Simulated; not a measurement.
# In2SbAs: an energy map of one atom, part 3 of 3

Aim: for In2SbAs, map the energy of atom 4 (As) over a plane.

DFT r2SCAN, scalar-relativistic, plane waves, PAW. Earlier steps stand in the parts before.

### Step 7. Point p = 0.000, q = -0.200

File input.yaml:

```yaml
crystal:
  lattice:
    - [2.2399301615, 1.2932242817, 7.3251183649]
    - [-2.2399301615, 1.2932242817, 7.3251183649]
    - [0.0, -2.5864485634, 7.3251183649]
  atoms:
    - { symbol: In, position: [0.9951053948, 0.9951053948, 0.9951053948] }
    - { symbol: In, position: [0.5046282426, 0.5046282426, 0.5046282426] }
    - { symbol: Sb, position: [0.3755764981, 0.3755764981, 0.3755764981] }
    - { symbol: As, position: [0.8655887602, 0.8655887602, 0.8655887602] }
basis:
  ecutwfc: 500
kpoints:
  mp_grid: { grid: [12, 12, 12] }
hamiltonian:
  xc: r2scan
scf:
  occupations: { method: gaussian, width: 0.15 }
output:
  forces: true
  stress: true
  eigenvalues: true
  write_density: true
  write_potential: true
  elf: true
  volumetric_format: npy
```

Run with:

```
dft run input.yaml --threads 2 --pin off --max-ram 5120MiB --backend cpu --events-out ev --progress --plain --runs-dir out
```

The log of the run:

```text
Warning: RAYON_NUM_THREADS=2 ignored (pool sized by the plan → 2); use --threads N
basis.fft_grid_basis auto: the FFT boxes are laid along the combinations [[1, -1, 0], [0, 1, 0], [0, -1, 1]] of the cell's own vectors, 4.480, 7.768 and 4.480 Å long. The dense box has 36×60×36 points. Along the cell's own vectors, as sized, it would have 60×60×60, 2.78 times as many. Of the 6 symmetry operations that the crystal satisfies within crystal.symmetry.tolerance (time reversal apart; of a slab, those that keep its plane) the dense box along the cell's own vectors carries 6, and the one as laid loses 4 of those. basis.fft_grid_basis: typed keeps the cell's own vectors: state it where this run's energies or levels are differenced outside the engine with another run's, or held beside a run that keeps those vectors. Those combinations have planes normal to reciprocal vector 3, as the cell's own vectors have. Each planar average written beside output.write_density, output.write_potential has a row for each plane of the box: 36. The volumetric files lie along those combinations, not along the cell's own vectors: a cube or XSF file states them, and fields.json those of NumPy files.
[... 11 set-up lines as earlier in the session ...]
Crystal: 4 atoms, lattice volume = 127.313 Å³
Basis set: ecut = 500 eV, 3261 PW (Γ), FFT grids on a1−a2, a2, −a2+a3, exchange–correlation on 144×240×144 points (64 copies of the dense FFT grid, shifted against one another)
Bands: 34, of which v1, the nominal top of the filled ones, is band 28 counted from 1 (27 counted from 0)
[... 2 set-up lines as earlier in the session ...]
k-points: 189 of 1728 (time reversal used)
[... 13 set-up lines as earlier in the session ...]
SCF iter   1: F=—  HF=-22588.356151 eV  |F-HF|=—  |Δ(HF+E_count)|=         —  Δρ=6.05e-3  dr2=3.57e-2  dr2_τ=1.31e-2  ethr=1.77e-3  ⟨swp⟩=6.4  Hψ=28444  notcnv=0
preconditioner: auto → Kerker (q_TF=auto, 2.379 Å⁻¹)  [metal: Δε(μ)=0.050 eV  Ē_g=14.255 eV  σ=0.150 eV  W_gap=0.18  n_scr=28 (ndim 8)  ℏωp=19.7 eV  f_vac=0.111  D(μ)=0.11/eV (n_scr^D=0)]
SCF iter   2: F=—  HF=-22588.368607 eV  |F-HF|=—  |Δ(HF+E_count)|=   1.25e-2  Δρ=2.97e-3  dr2=1.43e-2  dr2_τ=1.59e-4  ethr=6.37e-5  ⟨swp⟩=2.0  Hψ=13189  notcnv=0  defer=59
SCF iter   3: F=—  HF=-22588.367551 eV  |F-HF|=—  |Δ(HF+E_count)|=   1.06e-3  Δρ=9.27e-4  dr2=4.33e-3  dr2_τ=1.70e-5  ethr=2.56e-5  ⟨swp⟩=2.5  Hψ=9587  notcnv=0  defer=59
SCF iter   4: F=—  HF=-22588.367065 eV  |F-HF|=—  |Δ(HF+E_count)|=   4.85e-4  Δρ=4.27e-4  dr2=1.68e-3  dr2_τ=3.62e-6  ethr=7.73e-6  ⟨swp⟩=2.0  Hψ=9947  notcnv=0  defer=59
SCF iter   5: F=—  HF=-22588.366737 eV  |F-HF|=—  |Δ(HF+E_count)|=   3.28e-4  Δρ=2.72e-4  dr2=3.07e-4  dr2_τ=1.22e-6  ethr=3.00e-6  ⟨swp⟩=2.3  Hψ=8428  notcnv=0  defer=59
SCF iter   6: F=—  HF=-22588.366702 eV  |F-HF|=—  |Δ(HF+E_count)|=   3.49e-5  Δρ=1.08e-4  dr2=5.57e-5  dr2_τ=2.74e-7  ethr=5.48e-7  ⟨swp⟩=2.7  Hψ=9764  notcnv=0  defer=59
SCF iter   7: F=—  HF=-22588.366694 eV  |F-HF|=—  |Δ(HF+E_count)|=   8.46e-6  Δρ=5.89e-5  dr2=1.56e-5  dr2_τ=4.88e-8  ethr=9.95e-8  ⟨swp⟩=2.0  Hψ=7619  notcnv=0  defer=99
SCF iter   8: F=—  HF=-22588.366694 eV  |F-HF|=—  |Δ(HF+E_count)|=   5.12e-7  Δρ=2.35e-5  dr2=1.51e-6  dr2_τ=1.06e-8  ethr=2.78e-8  ⟨swp⟩=2.0  Hψ=11438  notcnv=0  defer=100
SCF iter   9: F=—  HF=-22588.366694 eV  |F-HF|=—  |Δ(HF+E_count)|=   1.11e-7  Δρ=9.07e-6  dr2=1.76e-7  dr2_τ=1.10e-9  ethr=2.69e-9  ⟨swp⟩=2.0  Hψ=11431  notcnv=0  defer=100
SCF iter  10: F=-22588.366694 eV  HF=-22588.366694 eV  |F-HF|=2.04e-10  |Δ(HF+E_count)|=   6.50e-8  Δρ=2.78e-6  dr2=1.61e-8  dr2_τ=2.52e-10  ethr=1.79e-10  ⟨swp⟩=14.6  Hψ=46834  notcnv=0
SCF 1 converged in 10 iterations: F = -22588.366694 eV  dr2 = 1.61e-8
SCF converged after 10 iterations
Free energy (F): -22588.366694 eV
Harris-Foulkes:  -22588.366694 eV  (|F-HF|=2.04e-10)
Internal energy: -22588.365116 eV  (E = F + TS)
E sigma→0 (E₀):  -22588.365905 eV
Entropy (-TS):   -0.001579 eV (-0.395 meV/atom)
Fermi energy:    7.170617 eV
--- Per-component energies (eV) ---
  E_band       = -631.975717
  E_kinetic    = 794.578143
  E_local      = -6588.646974  (includes V_loc(G=0)·N_el)
  E_nonlocal   = 429.423744
  E_hartree    = 3010.810270
  E_xc         = -602.132565
  E_vxc        = -398.817286  (∫ρ·V_xc dr)
  E_paw        = -14820.685436  (= ΣΔE_a)
  E_vpaw       = -916.264259  (= ΣTr[D̂ρ^β])
  E_aug_tail   = 0.000009  (compensation charges beyond the density's cutoff)
  E_vtau       = 26.129431  (kinetic-family band-sum trace: ∫τ·v_τ [+ j·A + Jᵃ·Aᵃ] dr)
  E_ewald      = -4812.692028
  E_core_change = 0.979721  (= ΣΔE_core)
  E_smearing   = -0.001579  (= −TS)
  E_closure    = -0.000000  (closes the sum)
  Σ components = -22588.366694   (vs F -22588.366694, Δ=0.00e0)
--- Forces (eV/Å), atoms counted from 1 ---
  atom   1  In    -0.00000000    -0.00000000    -0.63865176
  atom   2  In    -0.00000000    -0.00000000    -0.32481385
  atom   3  Sb    -0.00000000     0.00000000    -0.27974457
  atom   4  As     0.00000000     0.00000000     1.24321148
  max |Σ_I F_I| component: 1.30e-6 eV/Å
--- Stress (GPa, compression-positive) ---
        0.840357       0.000000       0.000000
        0.000000       0.840357       0.000000
        0.000000       0.000000      -1.571436
  P = ⅓ Tr σ = 0.0364 GPa (0.364 kbar)
--- Band table (eV; the first three rows and the last of 189) ---
  k-point 0: bands = ["-28.9605", "-28.9605", "-28.9313", "-28.9313", "-28.9294", "-21.9579", "-21.9579", "-21.9572", "-21.9352", "-21.9352", "-8.2831", "-8.2053", "-8.2053", "-8.1109", "-8.1109", "-7.8279", "-7.8279", "-7.8275", "-7.7366", "-7.7366", "-4.7757", "-2.9544", "1.5904", "5.7253", "5.7253", "6.3989", "7.1076", "7.1283", "7.1283", "8.3725", "10.5539", "10.7495", "10.7495", "11.4132"]
  k-point 1: bands = ["-28.9605", "-28.9605", "-28.9313", "-28.9313", "-28.9294", "-21.9579", "-21.9578", "-21.9571", "-21.9353", "-21.9351", "-8.2837", "-8.2063", "-8.2025", "-8.1118", "-8.1107", "-7.8397", "-7.8259", "-7.8169", "-7.7376", "-7.7366", "-4.7213", "-2.9065", "1.6167", "5.0227", "5.6375", "6.1683", "6.8956", "6.9754", "7.5157", "8.8485", "10.5369", "10.8476", "10.9698", "11.2843"]
  k-point 2: bands = ["-28.9606", "-28.9604", "-28.9313", "-28.9313", "-28.9294", "-21.9581", "-21.9575", "-21.9568", "-21.9353", "-21.9348", "-8.2867", "-8.2076", "-8.1949", "-8.1144", "-8.1101", "-7.8538", "-7.8204", "-7.8065", "-7.7403", "-7.7365", "-4.5636", "-2.7692", "1.6640", "4.1242", "5.1319", "5.4184", "6.6226", "6.6757", "8.2309", "9.3649", "10.3288", "11.0660", "11.5127", "11.6799"]
  k-point 188: bands = ["-28.9605", "-28.9605", "-28.9313", "-28.9313", "-28.9294", "-21.9579", "-21.9579", "-21.9572", "-21.9352", "-21.9352", "-8.2818", "-8.2049", "-8.2049", "-8.1102", "-8.1102", "-7.8303", "-7.8289", "-7.8289", "-7.7368", "-7.7368", "-4.6058", "-3.3471", "3.2650", "3.8181", "5.8279", "5.8279", "6.8923", "6.8923", "7.2410", "8.9887", "11.2399", "11.2399", "11.4159", "11.4844"]
```

It took 33 s on 2 threads of AMD EPYC 9R45 (Zen 5), shared host; peak memory 1.2 GiB.

Axes a, b and c in the maps are those of this run's conventional cell (a, b, c = 4.480, 4.480, 21.975 Å).

Density in a lattice plane of the grid's cell (edges 4.48 and 21.98 Å, at 0.333 of the third edge), which holds In and Sb and As.

Ten even steps from '0' (0.01 e/Å³) to '9' (27.77 e/Å³):
```
000000
000000
000030
000000
000000
000050
000000
000000
000000
000000
000000
000000
000010
000010
000000
000090
000000
000000
000000
000000
```
Columns run along the first of these edges and rows up along the second, over one cell in 6 and 20 even steps from the bottom left corner. Atoms in the plane (fractional): In at (0.67, 0.33), In at (0.67, 0.84), Sb at (0.67, 0.71), As at (0.67, 0.20).

ELF in the same plane.

Values, 12 rows by 6 columns:
```
0.21 0.30 0.20 0.10 0.12 0.10
0.40 0.51 0.39 0.23 0.00 0.22
0.35 0.04 0.35 0.52 0.38 0.51
0.46 0.24 0.45 0.51 0.35 0.51
0.20 0.37 0.20 0.03 0.01 0.03
0.39 0.42 0.40 0.10 0.01 0.10
0.35 0.46 0.35 0.10 0.06 0.11
0.46 0.50 0.45 0.23 0.00 0.22
0.20 0.03 0.20 0.68 0.77 0.67
0.39 0.21 0.39 0.70 0.60 0.70
0.35 0.52 0.35 0.04 0.01 0.04
0.45 0.45 0.45 0.14 0.02 0.14
```
Columns run along the first of these edges and rows up along the second, over one cell in 6 and 12 even steps from the bottom left corner. Atoms in the plane (fractional): In at (0.67, 0.33), In at (0.67, 0.84), Sb at (0.67, 0.71), As at (0.67, 0.20).

Both are smooth fields of the valence electrons: close to the nuclei they are not physical.

Maxima of ELF outside the ion cores: 0.77 on the As–In line, 1.2 Å from As; 0.69 on the Sb–In line, 1.3 Å from Sb; 0.67 beside Sb, off the lines to its neighbours, 1.4 Å from Sb.

### Step 8. At p = 0.000, q = 0.200

input.yaml: that of step 7 with these lines changed.

```diff
@@ -9,3 +9,3 @@
     - { symbol: Sb, position: [0.3755764981, 0.3755764981, 0.3755764981] }
-    - { symbol: As, position: [0.8655887602, 0.8655887602, 0.8655887602] }
+    - { symbol: As, position: [0.883790969, 0.883790969, 0.883790969] }
 basis:
@@ -22,5 +22 @@
   eigenvalues: true
-  write_density: true
-  write_potential: true
-  elf: true
-  volumetric_format: npy
```

Run with:

```
dft run input.yaml --threads 2 --pin off --max-ram 5120MiB --backend cpu --events-out ev --progress --plain --runs-dir out
```

The log of the run (excerpt; [...] marks lines left out):

```text
Warning: RAYON_NUM_THREADS=2 ignored (pool sized by the plan → 2); use --threads N
[...]
[... 5 set-up lines as earlier in the session ...]
[...]
Crystal: 4 atoms, lattice volume = 127.313 Å³
[...]
--- Forces (eV/Å), atoms counted from 1 ---
  atom   1  In     0.00000000    -0.00000000     1.48129125
  atom   2  In     0.00000000     0.00000000     0.50233325
  atom   3  Sb     0.00000000     0.00000000     0.29366954
  atom   4  As    -0.00000000    -0.00000000    -2.27729450
[...]
--- Stress (GPa, compression-positive) ---
       -0.631493       0.000000       0.000000
        0.000000      -0.631493       0.000000
        0.000000       0.000000       3.761396
  P = ⅓ Tr σ = 0.8328 GPa (8.328 kbar)
--- Band table (eV; the first three rows and the last of 189) ---
[...]
```

It took 20 s on 2 threads of AMD EPYC 9R45 (Zen 5), shared host; peak memory 1.2 GiB.

### Step 9. p = 0.200, q = -0.200

input.yaml: that of step 8 with these lines changed.

```diff
@@ -9,3 +9,3 @@
     - { symbol: Sb, position: [0.3755764981, 0.3755764981, 0.3755764981] }
-    - { symbol: As, position: [0.883790969, 0.883790969, 0.883790969] }
+    - { symbol: As, position: [0.8913641295, 0.8913641295, 0.8140380218] }
 basis:
```

Run with:

```
dft run input.yaml --threads 2 --pin off --max-ram 5120MiB --backend cpu --events-out ev --progress --plain --runs-dir out
```

The log of the run (excerpt; [...] marks lines left out):

```text
[...]
SCF converged after 10 iterations
Free energy (F): -22588.228745 eV
[...]
E sigma→0 (E₀):  -22588.228192 eV
Entropy (-TS):   -0.001107 eV (-0.277 meV/atom)
Fermi energy:    7.183395 eV
[...]
--- Forces (eV/Å), atoms counted from 1 ---
  atom   1  In     0.00000000     0.07760992    -0.65158936
  atom   2  In     0.00000000     1.14243087    -0.43704573
  atom   3  Sb     0.00000000     0.06010983    -0.27674611
  atom   4  As     0.00000000    -1.28015192     1.36538304
[...]
--- Stress (GPa, compression-positive) ---
        2.734608      -0.000000      -0.000000
       -0.000000       0.006440      -0.323396
       -0.000000      -0.323396      -1.527481
  P = ⅓ Tr σ = 0.4045 GPa (4.045 kbar)
--- Band table (eV; the first three rows and the last of 476) ---
[...]
```

It took 59 s on 2 threads of AMD EPYC 9R45 (Zen 5), shared host; peak memory 2.1 GiB.

### Step 10. p = 0.200, q = 0.000

input.yaml: that of step 9 with these lines changed.

```diff
@@ -9,3 +9,3 @@
     - { symbol: Sb, position: [0.3755764981, 0.3755764981, 0.3755764981] }
-    - { symbol: As, position: [0.8913641295, 0.8913641295, 0.8140380218] }
+    - { symbol: As, position: [0.9004652338, 0.9004652338, 0.8231391262] }
 basis:
```

Run with:

```
dft run input.yaml --threads 2 --pin off --max-ram 5120MiB --backend cpu --events-out ev --progress --plain --runs-dir out
```

The log of the run (excerpt; [...] marks lines left out):

```text
Warning: RAYON_NUM_THREADS=2 ignored (pool sized by the plan → 2); use --threads N
[...]
[... 5 set-up lines as earlier in the session ...]
[...]
Crystal: 4 atoms, lattice volume = 127.313 Å³
[...]
--- Forces (eV/Å), atoms counted from 1 ---
  atom   1  In     0.00000000     0.04652420    -0.04240330
  atom   2  In     0.00000000     0.91795615    -0.11995254
  atom   3  Sb     0.00000000     0.05824175     0.00574092
  atom   4  As     0.00000000    -1.02272038     0.15661172
[...]
--- Stress (GPa, compression-positive) ---
        1.297229      -0.000000      -0.000000
       -0.000000      -0.473553      -0.410259
       -0.000000      -0.410259      -0.009183
  P = ⅓ Tr σ = 0.2715 GPa (2.715 kbar)
--- Band table (eV; the first three rows and the last of 476) ---
[...]
```

Wall time 58 s (2 threads of AMD EPYC 9R45 (Zen 5), shared host); peak memory 2.1 GiB.

### Step 11. At p = 0.200, q = 0.200

input.yaml: that of step 10 with these lines changed.

```diff
@@ -9,3 +9,3 @@
     - { symbol: Sb, position: [0.3755764981, 0.3755764981, 0.3755764981] }
-    - { symbol: As, position: [0.9004652338, 0.9004652338, 0.8231391262] }
+    - { symbol: As, position: [0.9095663382, 0.9095663382, 0.8322402305] }
 basis:
```

Run with:

```
dft run input.yaml --threads 2 --pin off --max-ram 5120MiB --backend cpu --events-out ev --progress --plain --runs-dir out
```

The log of the run (excerpt; [...] marks lines left out):

```text
[...]
SCF converged after 10 iterations
Free energy (F): -22588.224710 eV
[...]
E sigma→0 (E₀):  -22588.224462 eV
Entropy (-TS):   -0.000496 eV (-0.124 meV/atom)
Fermi energy:    7.312615 eV
[...]
--- Forces (eV/Å), atoms counted from 1 ---
  atom   1  In     0.00000000    -0.07265117     1.38056779
  atom   2  In     0.00000000     0.69023142     0.38405363
  atom   3  Sb     0.00000000     0.06118865     0.29949893
  atom   4  As     0.00000000    -0.67876607    -2.06412194
[...]
--- Stress (GPa, compression-positive) ---
        0.093789      -0.000000      -0.000000
       -0.000000      -0.731793      -0.614744
       -0.000000      -0.614744       3.606070
  P = ⅓ Tr σ = 0.9894 GPa (9.894 kbar)
--- Band table (eV; the first three rows and the last of 476) ---
[...]
```

Wall time 62 s (2 threads of AMD EPYC 9R45 (Zen 5), shared host); peak memory 2.1 GiB.

### Step 12. Point p = -0.200, q = -0.100

input.yaml: that of step 11 with these lines changed.

```diff
@@ -9,3 +9,3 @@
     - { symbol: Sb, position: [0.3755764981, 0.3755764981, 0.3755764981] }
-    - { symbol: As, position: [0.9095663382, 0.9095663382, 0.8322402305] }
+    - { symbol: As, position: [0.8443639432, 0.8443639432, 0.9216900508] }
 basis:
```

Run with:

```
dft run input.yaml --threads 2 --pin off --max-ram 5120MiB --backend cpu --events-out ev --progress --plain --runs-dir out
```

The log of the run (excerpt; [...] marks lines left out):

```text
[...]
SCF converged after 10 iterations
Free energy (F): -22588.299002 eV
[...]
E sigma→0 (E₀):  -22588.298630 eV
Entropy (-TS):   -0.000744 eV (-0.186 meV/atom)
Fermi energy:    7.221911 eV
[...]
--- Forces (eV/Å), atoms counted from 1 ---
  atom   1  In     0.00000000    -0.08324972    -0.41730180
  atom   2  In     0.00000000    -1.66784219    -0.36580460
  atom   3  Sb     0.00000000    -0.05977323    -0.13500823
  atom   4  As     0.00000000     1.81086706     0.91811368
[...]
--- Stress (GPa, compression-positive) ---
       -0.568305      -0.000000      -0.000000
       -0.000000       2.674696       0.947440
       -0.000000       0.947440      -0.908421
  P = ⅓ Tr σ = 0.3993 GPa (3.993 kbar)
--- Band table (eV; the first three rows and the last of 476) ---
[...]
```

Wall time 60 s (2 threads of AMD EPYC 9R45 (Zen 5), shared host); peak memory 2.1 GiB.

### Step 13. At p = -0.200, q = 0.100

input.yaml: that of step 12 with these lines changed.

```diff
@@ -9,3 +9,3 @@
     - { symbol: Sb, position: [0.3755764981, 0.3755764981, 0.3755764981] }
-    - { symbol: As, position: [0.8443639432, 0.8443639432, 0.9216900508] }
+    - { symbol: As, position: [0.8534650476, 0.8534650476, 0.9307911552] }
 basis:
```

Run with:

```
dft run input.yaml --threads 2 --pin off --max-ram 5120MiB --backend cpu --events-out ev --progress --plain --runs-dir out
```

The log of the run (excerpt; [...] marks lines left out):

```text
Warning: RAYON_NUM_THREADS=2 ignored (pool sized by the plan → 2); use --threads N
[...]
[... 5 set-up lines as earlier in the session ...]
[...]
Crystal: 4 atoms, lattice volume = 127.313 Å³
[...]
--- Forces (eV/Å), atoms counted from 1 ---
  atom   1  In     0.00000000    -0.02059827     0.53138487
  atom   2  In     0.00000000    -1.27880303     0.06582827
  atom   3  Sb     0.00000000    -0.05868117     0.15349555
  atom   4  As     0.00000000     1.35809528    -0.75070601
[...]
--- Stress (GPa, compression-positive) ---
       -0.878723      -0.000000      -0.000000
       -0.000000       1.160357       1.030006
       -0.000000       1.030006       1.499533
  P = ⅓ Tr σ = 0.5937 GPa (5.937 kbar)
--- Band table (eV; the first three rows and the last of 476) ---
[...]
```

It took 49 s on 2 threads of AMD EPYC 9R45 (Zen 5), shared host; peak memory 2.1 GiB.

### Step 14. Point p = -0.100, q = -0.200

input.yaml: that of step 13 with these lines changed.

```diff
@@ -9,3 +9,3 @@
     - { symbol: Sb, position: [0.3755764981, 0.3755764981, 0.3755764981] }
-    - { symbol: As, position: [0.8534650476, 0.8534650476, 0.9307911552] }
+    - { symbol: As, position: [0.8527010756, 0.8527010756, 0.8913641295] }
 basis:
```

Run with:

```
dft run input.yaml --threads 2 --pin off --max-ram 5120MiB --backend cpu --events-out ev --progress --plain --runs-dir out
```

The log of the run (excerpt; [...] marks lines left out):

```text
[...]
SCF converged after 10 iterations
Free energy (F): -22588.323698 eV
[...]
E sigma→0 (E₀):  -22588.322964 eV
Entropy (-TS):   -0.001469 eV (-0.367 meV/atom)
Fermi energy:    7.173640 eV
[...]
--- Forces (eV/Å), atoms counted from 1 ---
  atom   1  In     0.00000000    -0.04287727    -0.64210180
  atom   2  In     0.00000000    -0.81889339    -0.36179336
  atom   3  Sb     0.00000000    -0.03109855    -0.27841181
  atom   4  As     0.00000000     0.89287109     1.28230785
[...]
--- Stress (GPa, compression-positive) ---
        0.153555      -0.000000      -0.000000
       -0.000000       1.867483       0.355160
       -0.000000       0.355160      -1.554499
  P = ⅓ Tr σ = 0.1555 GPa (1.555 kbar)
--- Band table (eV; the first three rows and the last of 476) ---
[...]
```

It took 61 s on 2 threads of AMD EPYC 9R45 (Zen 5), shared host; peak memory 2.1 GiB.

### Step 15. Point p = -0.100, q = 0.000

input.yaml: that of step 14 with these lines changed.

```diff
@@ -9,3 +9,3 @@
     - { symbol: Sb, position: [0.3755764981, 0.3755764981, 0.3755764981] }
-    - { symbol: As, position: [0.8527010756, 0.8527010756, 0.8913641295] }
+    - { symbol: As, position: [0.86180218, 0.86180218, 0.9004652338] }
 basis:
```

Run with:

```
dft run input.yaml --threads 2 --pin off --max-ram 5120MiB --backend cpu --events-out ev --progress --plain --runs-dir out
```

The log of the run (excerpt; [...] marks lines left out):

```text
[...]
SCF converged after 7 iterations
Free energy (F): -22588.470911 eV
[...]
E sigma→0 (E₀):  -22588.470583 eV
Entropy (-TS):   -0.000657 eV (-0.164 meV/atom)
Fermi energy:    7.233912 eV
[...]
--- Forces (eV/Å), atoms counted from 1 ---
  atom   1  In     0.00000000    -0.02831900    -0.01098963
  atom   2  In     0.00000000    -0.65372202    -0.03859546
  atom   3  Sb     0.00000000    -0.02941338     0.00174650
  atom   4  As     0.00000000     0.71145991     0.04783531
[...]
--- Stress (GPa, compression-positive) ---
       -0.451015      -0.000000      -0.000000
       -0.000000       0.708358       0.401325
       -0.000000       0.401325       0.005134
  P = ⅓ Tr σ = 0.0875 GPa (0.875 kbar)
--- Band table (eV; the first three rows and the last of 476) ---
[...]
```

It took 51 s on 2 threads of AMD EPYC 9R45 (Zen 5), shared host; peak memory 2.1 GiB.

### Step 16. Results of the scan

Energy above the undisturbed cell in eV/cell; points alike by symmetry are filled in, and a dash was not computed:

| p \ q | -0.200 | -0.100 | 0.000 | 0.100 | 0.200 |
| --- | --- | --- | --- | --- | --- |
| -0.200 | 0.325 | 0.206 | 0.148 | 0.173 | 0.308 |
| -0.100 | 0.182 | – | 0.034 | – | – |
| 0.000 | 0.139 | – | 0.000 | – | 0.207 |
| 0.100 | – | – | – | – | – |
| 0.200 | 0.276 | – | 0.110 | – | 0.280 |

Pressure in GPa:

```csv
p \ q,-0.200,-0.100,0.000,0.100,0.200
-0.200,0.6,0.4,0.4,0.6,1.1
-0.100,0.2,–,0.1,–,–
0.000,0.0,–,0.0,–,0.8
0.100,–,–,–,–,–
0.200,0.4,–,0.3,–,1.0
```

Gap on the mesh in eV:

```csv
p \ q,-0.200,-0.100,0.000,0.100,0.200
-0.200,0.00,0.00,0.00,0.00,0.00
-0.100,0.00,–,0.00,–,–
0.000,0.00,–,0.00,–,0.00
0.100,–,–,–,–,–
0.200,0.11,–,0.00,–,0.00
```

### Step 17. Summary of results

What follows sums up all 3 parts.

| quantity | value |
| --- | --- |
| highest point | 0.325 eV/cell at (p, q) = (-0.200, -0.200) |
| lowest point away from the origin | 0.034 eV/cell at (-0.100, 0.000) |

**Reading.** No computed point lies below the origin. The gap on the mesh runs from 0.00 to 0.11 eV over the map. Spin-orbit coupling is left out, which matters for the bands of Sb.

Counted by bands, a gap of 0.02 to 0.13 eV stays open on the mesh in 7 runs that read as metallic: the smearing reaches across it.
